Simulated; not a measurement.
# A point defect in TiAl3: Y on an Al site, part 2 of 2

Aim: make a Y on an Al site in a supercell of 20 atoms of TiAl3, relax it, and find its formation energy, moment and surroundings.

DFT PBE, scalar-relativistic, plane waves, PAW. The steps go on from the part before.

## 5. More of the same log: Y on a Al site (b), charge +0, atoms relaxed at the host's cell

The log, continued:

```text
iter 5 did not close the SCF: its close was put off for the readings that it lacked (scf_convergence_deferred on its scf_iter line)
SCF iter   5: F=-23878.603492 eV  HF=-23878.603492 eV  |F-HF|=0.00e0  |Δ(HF+E_count)|=    0.00e0  Δρ=1.81e-8  dr2=6.66e-13  ethr=1.00e-12  ⟨swp⟩=1.0  Hψ=3385  notcnv=0
SCF iter   6: F=-23878.603492 eV  HF=-23878.603492 eV  |F-HF|=3.64e-12  |Δ(HF+E_count)|=  3.64e-12  Δρ=7.16e-9  dr2=1.59e-13  ethr=1.00e-12  ⟨swp⟩=3.0  Hψ=12069  notcnv=0
SCF 5 converged in 6 iterations: F = -23878.603492 eV  dr2 = 1.59e-13
relax step   5: F+E_penalty+E_count = -23878.60349222 eV  Δ(F+E_penalty+E_count) = -2.801e-10 eV  max|allowed force component| = 8.998e-3 eV/Å  Δτ_max = 0.0000 Å  (6 SCF iters, accepted)
SCF converged after 6 iterations
Free energy (F): -23878.603492 eV
Harris-Foulkes:  -23878.603492 eV  (|F-HF|=3.64e-12)
Internal energy: -23878.552352 eV  (E = F + TS)
E sigma→0 (E₀):  -23878.577922 eV
Entropy (-TS):   -0.051140 eV (-2.557 meV/atom)
Fermi energy:    10.171122 eV
--- Per-component energies (eV) ---
  E_band       = -827.501788
  E_kinetic    = 2014.482787
  E_local      = -6561.000580  (includes V_loc(G=0)·N_el)
  E_nonlocal   = 244.270653
  E_hartree    = 2836.037896
  E_xc         = -1228.715005
  E_vxc        = -1229.843516  (∫ρ·V_xc dr)
  E_paw        = -14613.386623  (= ΣΔE_a)
  E_vpaw       = -967.487495  (= ΣTr[D̂ρ^β])
  E_aug_tail   = 0.000586  (compensation charges beyond the density's cutoff)
  E_ewald      = -6570.242066
  E_smearing   = -0.051140  (= −TS)
  E_closure    = 0.000000  (closes the sum)
  Σ components = -23878.603492   (vs F -23878.603492, Δ=0.00e0)
--- Forces (eV/Å), atoms counted from 1 ---
  atom   1  Ti     0.00899764     0.00599357     0.00000000
  atom   2  Ti    -0.00899764    -0.00599357     0.00000000
  atom   3  Ti     0.00000000     0.00000000     0.00000000
  atom   4  Ti    -0.00599357     0.00899764    -0.00000000
  atom   5  Ti     0.00599357    -0.00899764     0.00000000
  atom   6  Y     -0.00000000     0.00000000    -0.00000000
  atom   7  Al    -0.00145883    -0.00613878    -0.00000000
  atom   8  Al    -0.00613878     0.00145883    -0.00000000
  atom   9  Al     0.00613878    -0.00145883     0.00000000
  atom  10  Al     0.00145883     0.00613878     0.00000000
  atom  11  Al     0.00176330     0.00065539    -0.00059089
  atom  12  Al     0.00065539    -0.00176330     0.00059089
  atom  13  Al    -0.00065539     0.00176330     0.00059089
  atom  14  Al    -0.00000000     0.00000000    -0.00000000
  atom  15  Al    -0.00176330    -0.00065539    -0.00059089
  atom  16  Al     0.00065539    -0.00176330    -0.00059089
  atom  17  Al     0.00000000    -0.00000000     0.00000000
  atom  18  Al    -0.00176330    -0.00065539     0.00059089
  atom  19  Al    -0.00065539     0.00176330    -0.00059089
  atom  20  Al     0.00176330     0.00065539     0.00059089
  max |Σ_I F_I| component: 8.24e-18 eV/Å
--- Band table (eV; the first three rows and the last of 52) ---
  k-point 0: bands = ["-46.5070", "-46.2189", "-46.2183", "-46.2171", "-46.2171", "-31.2690", "-22.8149", "-22.8149", "-22.7757", "-22.5690", "-22.5690", "-22.5660", "-22.5648", "-22.5498", "-22.5425", "-22.5244", "-22.5244", "-22.5003", "-22.4997", "-22.4978", "-22.4978", "-11.5107", "-11.4935", "-11.4935", "0.2267", "3.3316", "3.3316", "3.4154", "3.5616", "3.7142", "3.7142", "4.0726", "4.4935", "4.9859", "5.2987", "5.2987", "6.0138", "7.2688", "7.4027", "7.8465", "7.9221", "7.9221", "8.0599", "8.4689", "8.6135", "8.6135", "9.2106", "9.2106", "9.2312", "9.3873", "9.5155", "9.6168", "9.6168", "9.7387", "9.7387", "9.8132", "9.8490", "9.8656", "10.2040", "11.1897", "11.3862", "11.3862", "11.3902", "11.6439", "11.7117", "11.7504", "11.7504", "11.9554", "12.1683", "12.1683", "12.2589", "12.3043", "12.8559", "12.8559", "12.9442", "13.2158", "13.7213"]
  k-point 1: bands = ["-46.5070", "-46.2189", "-46.2183", "-46.2171", "-46.2171", "-31.2690", "-22.8149", "-22.8149", "-22.7757", "-22.5696", "-22.5690", "-22.5658", "-22.5646", "-22.5494", "-22.5429", "-22.5244", "-22.5241", "-22.5003", "-22.4998", "-22.4978", "-22.4977", "-11.5108", "-11.4936", "-11.4935", "0.3113", "2.8265", "3.1611", "3.3275", "3.5641", "3.6814", "4.0322", "4.1221", "4.6956", "5.1676", "5.4591", "5.5242", "6.2082", "6.9291", "7.0713", "7.6063", "7.9168", "8.1992", "8.4941", "8.5413", "8.6232", "8.6638", "8.7555", "9.0038", "9.1301", "9.1708", "9.3384", "9.4732", "9.5163", "9.6577", "9.7122", "9.9227", "10.1183", "10.2793", "10.3991", "11.0976", "11.2860", "11.3733", "11.4969", "11.5709", "11.7081", "11.7430", "11.7641", "11.9883", "12.0991", "12.2277", "12.2954", "12.5515", "12.6985", "12.7733", "12.9066", "13.2083", "13.6370"]
  k-point 2: bands = ["-46.5070", "-46.2188", "-46.2184", "-46.2171", "-46.2170", "-31.2690", "-22.8149", "-22.8149", "-22.7757", "-22.5707", "-22.5691", "-22.5655", "-22.5644", "-22.5482", "-22.5438", "-22.5245", "-22.5236", "-22.5004", "-22.5000", "-22.4976", "-22.4975", "-11.5108", "-11.4937", "-11.4936", "0.5611", "2.1544", "2.9262", "3.1525", "3.4435", "3.5544", "4.3414", "4.4071", "5.1458", "5.5684", "5.8518", "5.9770", "6.1148", "6.6052", "7.0839", "7.5818", "7.8034", "7.8850", "8.0699", "8.4097", "8.5221", "8.6207", "8.7777", "8.8639", "9.0129", "9.1072", "9.2338", "9.3949", "9.5348", "9.6903", "9.7672", "9.9420", "10.2925", "10.4511", "10.6446", "10.9735", "11.2824", "11.3397", "11.4864", "11.5546", "11.6867", "11.7111", "11.8214", "12.0091", "12.0530", "12.3613", "12.5115", "12.6202", "12.7733", "12.8449", "12.8961", "13.1747", "13.2663"]
  k-point 51: bands = ["-46.5070", "-46.2189", "-46.2183", "-46.2171", "-46.2171", "-31.2690", "-22.8149", "-22.8149", "-22.7757", "-22.5689", "-22.5689", "-22.5662", "-22.5648", "-22.5498", "-22.5421", "-22.5245", "-22.5245", "-22.5021", "-22.4991", "-22.4972", "-22.4972", "-11.5109", "-11.4938", "-11.4938", "1.5886", "2.0955", "2.1417", "2.1417", "2.5127", "3.5980", "4.8928", "4.9319", "4.9319", "5.5387", "6.3363", "6.8316", "6.8316", "7.4534", "7.6781", "7.6781", "7.6991", "7.8569", "8.3786", "8.4205", "8.4832", "8.4832", "8.6654", "8.7190", "8.7775", "8.7775", "9.0725", "9.0725", "9.1502", "9.2001", "9.5966", "9.9978", "9.9978", "10.1207", "10.1649", "10.8994", "10.8994", "11.2909", "11.7683", "11.8579", "11.8579", "11.8787", "12.0170", "12.0170", "12.0928", "12.1586", "12.4450", "12.4953", "12.4953", "12.7582", "12.8253", "13.1184", "13.1184"]
--- Relaxed structure (5 steps of the walk, 5 accepted, 0 SCFs on fresh bases) ---
  F+E_penalty+E_count = -23878.60349222 eV   max|allowed force component| = 8.998e-3 eV/Å
  atoms:
    - { symbol: Ti, position: [0.4239200109148673, 0.8193433651021262, 0.6045766458127413] }
    - { symbol: Ti, position: [0.5760799890851328, 0.1806566348978741, 0.3954233541872588] }
    - { symbol: Ti, position: [0.0, 1.0, 0.0] }
    - { symbol: Ti, position: [0.7852332807106154, 0.6045766458127414, 0.1806566348978739] }
    - { symbol: Ti, position: [0.21476671928938482, 0.39542335418725894, 0.8193433651021262] }
    - { symbol: Y, position: [1.0, 0.5000000000000001, 0.5] }
    - { symbol: Al, position: [0.1900916502033417, 0.8901574166966885, 0.2999342335066534] }
    - { symbol: Al, position: [0.590223183190035, 0.7000657664933467, 0.8901574166966885] }
    - { symbol: Al, position: [0.40977681680996514, 0.29993423350665344, 0.10984258330331167] }
    - { symbol: Al, position: [0.8099083497966585, 0.10984258330331174, 0.7000657664933465] }
    - { symbol: Al, position: [0.10396552340123463, 0.4498460781068486, 0.14594675895850634] }
    - { symbol: Al, position: [0.30389931914834223, 0.8540532410414939, 0.9580187644427284] }
    - { symbol: Al, position: [0.6961006808516579, 0.6541194452943864, 0.5501539218931517] }
    - { symbol: Al, position: [0.5000000000000001, 0.2500000000000001, 0.7500000000000002] }
    - { symbol: Al, position: [0.8960344765987656, 0.04198123555727179, 0.34588055470561385] }
    - { symbol: Al, position: [0.30389931914834223, 0.34588055470561396, 0.4498460781068486] }
    - { symbol: Al, position: [0.5, 0.7500000000000002, 0.24999999999999994] }
    - { symbol: Al, position: [0.8960344765987657, 0.5501539218931518, 0.8540532410414938] }
    - { symbol: Al, position: [0.6961006808516579, 0.14594675895850634, 0.04198123555727168] }
    - { symbol: Al, position: [0.10396552340123459, 0.9580187644427285, 0.6541194452943864] }
```

It took 2.3 min on 4 threads of Intel Xeon at 2.70GHz, shared host; peak memory 1.6 GiB.

Step by step:

| step | energy from step 1 (eV/cell) | largest force component (eV/Å) |
| --- | --- | --- |
| 1 | 0.0000 | 1.2179 |
| 2 | -0.6271 | 0.4109 |
| 3 | -0.6844 | 0.1187 |
| 4 | -0.6890 | 0.0090 |
| 5 | -0.6890 | 0.0090 |

Step 1 is the start. Step 5 solves the same geometry again.

The largest move, 0.17 Å, is shared by several atoms, Ti5 among them.

The maps below use the cell's axes, with the origin moved to put the defect at the centre.

Density in a lattice plane of the grid's cell (edges 7.45 and 7.45 Å, at 0.500 of the third edge), which holds Ti and Y.

Values in e/Å³, 12 rows by 12 columns:
```
 3.32  0.35  0.19  0.22  0.22  0.21  0.23  0.15  0.19  0.21  0.22  1.84
 0.21  0.19  0.21  0.23  0.21  0.20  0.23  0.21  0.22  0.17  0.16  0.22
 0.21  0.22  0.23  0.23  0.19  0.18  0.20  0.20  0.16  0.15  0.17  0.21
 0.22  0.22  0.21  0.19  0.16  0.16  0.26  0.27  0.14  0.16  0.22  0.19
 0.23  0.21  0.20  0.18  0.16  0.57  2.53  1.87  0.27  0.20  0.21  0.15
 0.24  0.23  0.23  0.20  0.26  2.53  3.15  2.53  0.26  0.20  0.23  0.23
 0.23  0.15  0.21  0.20  0.27  1.87  2.53  0.57  0.16  0.18  0.20  0.21
 0.22  0.19  0.22  0.16  0.14  0.27  0.26  0.16  0.16  0.19  0.21  0.22
 0.21  0.21  0.17  0.15  0.16  0.20  0.20  0.18  0.19  0.23  0.23  0.22
 0.21  0.22  0.16  0.17  0.22  0.21  0.23  0.20  0.21  0.23  0.21  0.19
 3.32  1.84  0.22  0.21  0.19  0.15  0.23  0.21  0.22  0.22  0.19  0.35
10.20  3.32  0.21  0.21  0.22  0.23  0.24  0.23  0.22  0.21  0.21  3.32
```
Columns run along the first of these edges and rows up along the second, over one cell in 12 and 12 even steps from the bottom left corner. Atoms in the plane (fractional): Ti at (1.00, 1.00), Y at (0.50, 0.50).

ELF in the same plane.

Ten even steps from ' ' (0.00) to '@' (0.85):
```
++##==..--**##%%%%####%%##**--::==****==..--##++
++::..::++##%%%%##########==..::++##**==....==**
..::--**########******####++==++####**==::......
==++########**++====**##%%########**++====----==
####%%%%##**==--::--++**##**++++====++++******##
##%%%%##**==--::::--====--::......--==**####****
**######++==--::::::::::------....::==####++----
**####****++====--..::##@@@@@@++..::++##**::..--
##%%########**==::--%%@@%%@@@@##::::**##**==--**
%%%%######%%##--::**@@##==##@@**::--##%%######%%
##**--==**##**::::##@@@@%%@@%%--::==**########%%
**--..::**##++::..++@@@@@@##::..--====++****####
**----++####==::....------::::::::::--==++######
##****####**==--......::--====--::::--==**##%%%%
####******++++====++++**##**++--::--==**##%%%%##
====----====++**########%%##**====++**########++
........::==**####++==++####******########**--::
++**==....==**##++::..==##########%%%%##++::..::
++++##--..==****==::--**##%%####%%%%##**--..==##
  --##::::++####****####%%####****####++::::##--
```
Columns run along the first of these edges and rows up along the second, over one cell in 24 and 20 even steps from the bottom left corner. Atoms in the plane (fractional): Ti at (1.00, 1.00), Y at (0.50, 0.50).

Both are smooth fields of the valence electrons: close to the nuclei they are not physical.

Maxima of ELF outside the ion cores: 0.74 beside Al, off the lines to its neighbours, 1.1 Å from Al; 0.69 on the Al–Ti line, 1.1 Å from Al.

## 6. Changing settings: ecutwfc 18.4 Ry, mp_grid.shift [0.5, 0.5, 0.5], lower_state_search off

input.yaml

```yaml
crystal:
  lattice:
    - [5.7680202884, 1.9226734295, -4.311404796]
    - [-1.9226734295, 5.7680202884, 4.311404796]
    - [1.9226734295, -5.7680202884, 4.311404796]
  atoms:
    - { symbol: Ti, position: [0.4239200109, 0.8193433651, 0.6045766458] }
    - { symbol: Ti, position: [0.5760799891, 0.1806566349, 0.3954233542] }
    - { symbol: Ti, position: [0.0, 1.0, 0.0] }
    - { symbol: Ti, position: [0.7852332807, 0.6045766458, 0.1806566349] }
    - { symbol: Ti, position: [0.2147667193, 0.3954233542, 0.8193433651] }
    - { symbol: "Y", position: [1.0, 0.5, 0.5] }
    - { symbol: Al, position: [0.1900916502, 0.8901574167, 0.2999342335] }
    - { symbol: Al, position: [0.5902231832, 0.7000657665, 0.8901574167] }
    - { symbol: Al, position: [0.4097768168, 0.2999342335, 0.1098425833] }
    - { symbol: Al, position: [0.8099083498, 0.1098425833, 0.7000657665] }
    - { symbol: Al, position: [0.1039655234, 0.4498460781, 0.145946759] }
    - { symbol: Al, position: [0.3038993191, 0.854053241, 0.9580187644] }
    - { symbol: Al, position: [0.6961006809, 0.6541194453, 0.5501539219] }
    - { symbol: Al, position: [0.5, 0.25, 0.75] }
    - { symbol: Al, position: [0.8960344766, 0.0419812356, 0.3458805547] }
    - { symbol: Al, position: [0.3038993191, 0.3458805547, 0.4498460781] }
    - { symbol: Al, position: [0.5, 0.75, 0.25] }
    - { symbol: Al, position: [0.8960344766, 0.5501539219, 0.854053241] }
    - { symbol: Al, position: [0.6961006809, 0.145946759, 0.0419812356] }
    - { symbol: Al, position: [0.1039655234, 0.9580187644, 0.6541194453] }
basis:
  ecutwfc: "18.4 Ry"
  xc_grid: 2
kpoints:
  mp_grid: { grid: [7, 7, 7], shift: [0.5, 0.5, 0.5] }
hamiltonian:
  xc: pbe
scf:
  occupations: { method: gaussian, width: 0.1 }
  lower_state_search: "off"
output:
  forces: true
  eigenvalues: true
```

Command:

```sh
dft run input.yaml --threads 4 --pin off --max-ram 10240MiB --backend cpu --events-out ev --progress --plain --runs-dir out
```

What it wrote, cut to the lines that bear on the results:

```text
Warning: basis.ecutwfc = 250.34475346308957 eV is below the records' recommended 420 eV, and the density's cutoff is lower with it unless basis.ecutrho_ratio is high enough to keep the records' density cutoff: compare with a run at a higher cutoff
Warning: RAYON_NUM_THREADS=4 ignored (pool sized by the plan → 4); use --threads N
[...]
[... 5 set-up lines as earlier in the session ...]
[...]
Crystal: 20 atoms, lattice volume = 318.757 Å³
Basis set: ecut = 250.34475346308957 eV, 2899 PW (Γ), exchange–correlation on 80×80×80 points (8 copies of the dense FFT grid, shifted against one another)
Bands: 77, of which v1, the nominal top of the filled ones, is band 57 counted from 1 (56 counted from 0)
[... 2 set-up lines as earlier in the session ...]
k-points: 52 of 343
[...]
SCF iter   1: F=—  HF=-23872.224750 eV  |F-HF|=—  |Δ(HF+E_count)|=         —  Δρ=1.54e-2  dr2=5.19e-1  ethr=1.77e-3  ⟨swp⟩=6.8  Hψ=18586  notcnv=0
[...]
SCF iter   7: F=-23872.019871 eV  HF=-23872.019871 eV  |F-HF|=5.24e-8  |Δ(HF+E_count)|=   1.29e-7  Δρ=4.22e-6  dr2=8.27e-8  ethr=8.85e-11  ⟨swp⟩=11.1  Hψ=16675  notcnv=0
[...]
SCF converged after 7 iterations
Free energy (F): -23872.019871 eV
[...]
E sigma→0 (E₀):  -23871.994963 eV
Entropy (-TS):   -0.049816 eV (-2.491 meV/atom)
Fermi energy:    10.200775 eV
[...]
--- Forces (eV/Å), atoms counted from 1 ---
  atom   1  Ti    -0.06424595    -0.08402213    -0.00000000
  atom   2  Ti     0.06424595     0.08402213     0.00000000
  atom   3  Ti     0.00000000     0.00000000     0.00000000
  atom   4  Ti     0.08402213    -0.06424595    -0.00000000
  atom   5  Ti    -0.08402213     0.06424595     0.00000000
  atom   6  Y      0.00000000     0.00000000    -0.00000000
  atom   7  Al     0.00784771    -0.00938326    -0.00000000
  atom   8  Al    -0.00938326    -0.00784771    -0.00000000
[...]
--- Band table (eV; the first three rows and the last of 52) ---
[...]
```

It took 12 s on 4 threads of Intel Xeon at 2.70GHz, shared host; peak memory 0.93 GiB.

| run | ending | energy change | gap (eV) | force (eV/Å) | cycles | time |
| --- | --- | --- | --- | --- | --- | --- |
| step 4 | converged | 0 | 0.00 | 0.01 | - | 2.3 min |
| variant | converged | +329.2 meV/atom | 0.00 | 0.11 | 7 | 12 s |

Changing the cutoff, k-point mesh and search for lower states moves the energy by +329.2 meV/atom, and the largest force goes from 0.01 to 0.11 eV/Å. The log warns that the cutoff is under what these potentials recommend, so the shift holds truncation error.

## 7. Formation energy and levels

| charge | E(defect cell) - E(host) (eV) | formation energy (eV) | moment over the host's (μB) | largest move (Å) | neighbours |
| --- | --- | --- | --- | --- | --- |
| 0 | -3309.770 | 1.40 | 0.00 | 0.17 | 4 Ti at 2.89 Å, 8 Al at 2.94 Å |

Atoms are taken from and returned to the elements' standard states: Al -537.504 eV, Y -3848.669 eV an atom at this level.

## 8. What came out

The summary covers parts 1 to 2.

| quantity | value |
| --- | --- |
| formation energy, neutral | 1.40 eV |
| nearest atoms after relaxation, one image of each, neutral | 4 Ti at 2.89 Å, 8 Al at 2.94 Å |
| step 6, run with ecutwfc 18.4 Ry, mp_grid.shift [0.5, 0.5, 0.5], lower_state_search off (against step 4) | +329.2 meV/atom; the largest force goes from 0.01 to 0.11 eV/Å |

In words: The neutral defect costs 1.40 eV against the elements. Spin polarisation was off in the neutral run, so a moment could not show there. A cell of 20 sites leaves finite-size errors of tenths of an eV, or more where the defect fills or empties host bands. A distortion of lower symmetry was not tried.
